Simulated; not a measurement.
## Molecular dynamics of Na₃Al₄B₄O₁₄, charge -1

The input (input.yaml):

```yaml
crystal:
  lattice:
    - [4.921296, 0.0, 0.0]
    - [-2.460648, 4.261968, 0.0]
    - [0.0, 0.0, 15.750454]
  atoms:
    - { symbol: Na, position: [0.0, 0.0, 0.25] }
    - { symbol: Na, position: [0.0, 0.0, 0.0] }
    - { symbol: Na, position: [0.0, 0.0, 0.75] }
    - { symbol: Al, position: [0.3333333, 0.6666667, 0.638803] }
    - { symbol: Al, position: [0.6666667, 0.3333333, 0.138803] }
    - { symbol: Al, position: [0.3333333, 0.6666667, 0.861197] }
    - { symbol: Al, position: [0.6666667, 0.3333333, 0.361197] }
    - { symbol: B, position: [0.6666667, 0.3333333, 0.895881] }
    - { symbol: B, position: [0.3333333, 0.6666667, 0.395881] }
    - { symbol: B, position: [0.3333333, 0.6666667, 0.104119] }
    - { symbol: B, position: [0.6666667, 0.3333333, 0.604119] }
    - { symbol: O, position: [0.960701, 0.605585, 0.89593] }
    - { symbol: O, position: [0.394415, 0.039299, 0.60407] }
    - { symbol: O, position: [0.960701, 0.355116, 0.60407] }
    - { symbol: O, position: [0.355116, 0.394415, 0.39593] }
    - { symbol: O, position: [0.039299, 0.644884, 0.39593] }
    - { symbol: O, position: [0.644884, 0.039299, 0.89593] }
    - { symbol: O, position: [0.605585, 0.644884, 0.10407] }
    - { symbol: O, position: [0.039299, 0.394415, 0.10407] }
    - { symbol: O, position: [0.355116, 0.960701, 0.10407] }
    - { symbol: O, position: [0.644884, 0.605585, 0.60407] }
    - { symbol: O, position: [0.394415, 0.355116, 0.89593] }
    - { symbol: O, position: [0.605585, 0.960701, 0.39593] }
    - { symbol: O, position: [0.6666667, 0.3333333, 0.25] }
    - { symbol: O, position: [0.3333333, 0.6666667, 0.75] }
total_charge: -1
basis:
  ecutwfc: 420.0
kpoints:
  mp_grid: { grid: [2, 2, 1] }
hamiltonian:
  xc: pbe
scf:
  occupations: { method: fermi_dirac, width: 0.05 }
  lower_state_search: "off"
md:
  timestep: 1
  n_steps: 400
  ensemble: nve
  temperature: 2400.0
  initial_velocities: maxwell_boltzmann
  seed: 981541
```

Command:

```bash
$ dft run input.yaml --threads 1 --pin off --max-ram 3072MiB --backend cpu --events-out ev --progress --plain --runs-dir out
```

It starts from an unrelaxed structure (largest force component 2.63 eV/Å).

Output, in part (step lines):

```
md step     0: t =     0.00 fs  T =  2400.0 K  F+E_penalty+E_count = -15200.58847534 eV  E_kin = 7.445376 eV  conserved = -15193.14309940 eV  (10 SCF iters)
md step     1: t =     1.00 fs  T =  2340.6 K  F+E_penalty+E_count = -15200.40231999 eV  E_kin = 7.260970 eV  conserved = -15193.14135034 eV  (9 SCF iters)
md step     2: t =     2.00 fs  T =  2227.7 K  F+E_penalty+E_count = -15200.04944737 eV  E_kin = 6.910835 eV  conserved = -15193.13861198 eV  (9 SCF iters)
md step     3: t =     3.00 fs  T =  2074.7 K  F+E_penalty+E_count = -15199.57124382 eV  E_kin = 6.436094 eV  conserved = -15193.13514947 eV  (9 SCF iters)
md step     4: t =     4.00 fs  T =  1898.6 K  F+E_penalty+E_count = -15199.02132950 eV  E_kin = 5.889984 eV  conserved = -15193.13134569 eV  (9 SCF iters)
md step     5: t =     5.00 fs  T =  1718.5 K  F+E_penalty+E_count = -15198.45892243 eV  E_kin = 5.331115 eV  conserved = -15193.12780711 eV  (6 SCF iters)
md step     6: t =     6.00 fs  T =  1551.8 K  F+E_penalty+E_count = -15197.93913536 eV  E_kin = 4.813910 eV  conserved = -15193.12522551 eV  (4 SCF iters)
md step     7: t =     7.00 fs  T =  1411.3 K  F+E_penalty+E_count = -15197.50234544 eV  E_kin = 4.378301 eV  conserved = -15193.12404407 eV  (4 SCF iters)
[... lines left out ...]
md step   400: t =   400.00 fs  T =  1316.4 K  F+E_penalty+E_count = -15197.21101571 eV  E_kin = 4.083656 eV  conserved = -15193.12735926 eV  (9 SCF iters)
```

The steps, from the saved trajectory:

| time (fs) | T (K) | potential energy less start (eV) | conserved less start (meV/atom) |
| --- | --- | --- | --- |
| 0.0 | 2400 | 0.000 | 0.00 |
| 13.0 | 1146 | 3.906 | 0.61 |
| 26.0 | 1531 | 2.705 | 0.41 |
| 39.0 | 1428 | 3.029 | 0.56 |
| 52.0 | 1179 | 3.809 | 0.81 |
| 65.0 | 1881 | 1.621 | 0.40 |
| 78.0 | 1111 | 4.016 | 0.70 |
| 91.0 | 1349 | 3.268 | 0.28 |
| 104.0 | 1493 | 2.825 | 0.39 |
| 117.0 | 1439 | 2.993 | 0.43 |
| 130.0 | 1530 | 2.710 | 0.37 |
| 143.0 | 1423 | 3.042 | 0.45 |
| 156.0 | 1355 | 3.253 | 0.44 |
| 169.0 | 1369 | 3.210 | 0.41 |
| 182.0 | 1417 | 3.060 | 0.45 |
| 195.0 | 1264 | 3.538 | 0.62 |
| 208.0 | 1664 | 2.294 | 0.44 |
| 221.0 | 1385 | 3.166 | 0.66 |
| 234.0 | 1404 | 3.104 | 0.54 |
| 247.0 | 1214 | 3.693 | 0.52 |
| 260.0 | 1631 | 2.394 | 0.38 |
| 273.0 | 1378 | 3.183 | 0.54 |
| 286.0 | 1256 | 3.561 | 0.52 |
| 299.0 | 1803 | 1.860 | 0.29 |
| 312.0 | 991 | 4.389 | 0.70 |
| 325.0 | 1538 | 2.683 | 0.35 |
| 338.0 | 1420 | 3.051 | 0.47 |
| 351.0 | 1266 | 3.530 | 0.43 |
| 364.0 | 1464 | 2.916 | 0.45 |
| 377.0 | 1749 | 2.025 | 0.26 |
| 390.0 | 1331 | 3.331 | 0.57 |

All steps were run. The conserved energy stayed within 0.81 meV per atom of its start (net change 0.63 meV per atom), so the integration is sound. A run of 0.4 ps of so small a system gives no equilibrium averages. Limits of this set-up: coarse k mesh, charged cell in a uniform background, uncorrected.

Mean squared displacements from the first frame to the last, about the centre of mass: Na 2.29 Å², Al 0.54 Å², B 0.68 Å², O 0.78 Å².

Last frame:

```xyz
25
Lattice="4.9213 0.0000 0.0000 -2.4606 4.2620 0.0000 0.0000 0.0000 15.7505" Properties=species:S:1:pos:R:3
Na 0.332 -0.654 4.439
Na -0.270 -0.276 -0.246
Na -0.025 1.121 9.667
Al 0.080 3.871 10.323
Al 2.485 0.630 2.361
Al -0.296 2.944 13.586
Al 2.472 0.974 5.971
B 2.218 1.557 14.024
B 0.024 2.328 6.355
B 0.081 1.984 1.831
B 2.629 2.657 9.582
O 3.086 2.481 14.082
O 2.209 1.412 10.099
O 3.932 3.146 9.125
O 0.797 1.208 6.236
O -1.302 2.209 6.298
O 2.320 0.248 14.382
O 1.440 1.817 1.254
O -0.701 0.814 1.994
O -0.280 3.169 2.179
O 1.670 3.509 9.501
O 0.929 2.034 14.270
O 0.684 3.486 6.356
O 2.450 1.377 3.997
O 0.221 2.826 11.750
```

Time of the run: 9.2 min on 1 thread of AMD EPYC 9R45 96-Core Processor (Zen 5) (shared host), peak memory 0.83 GiB.
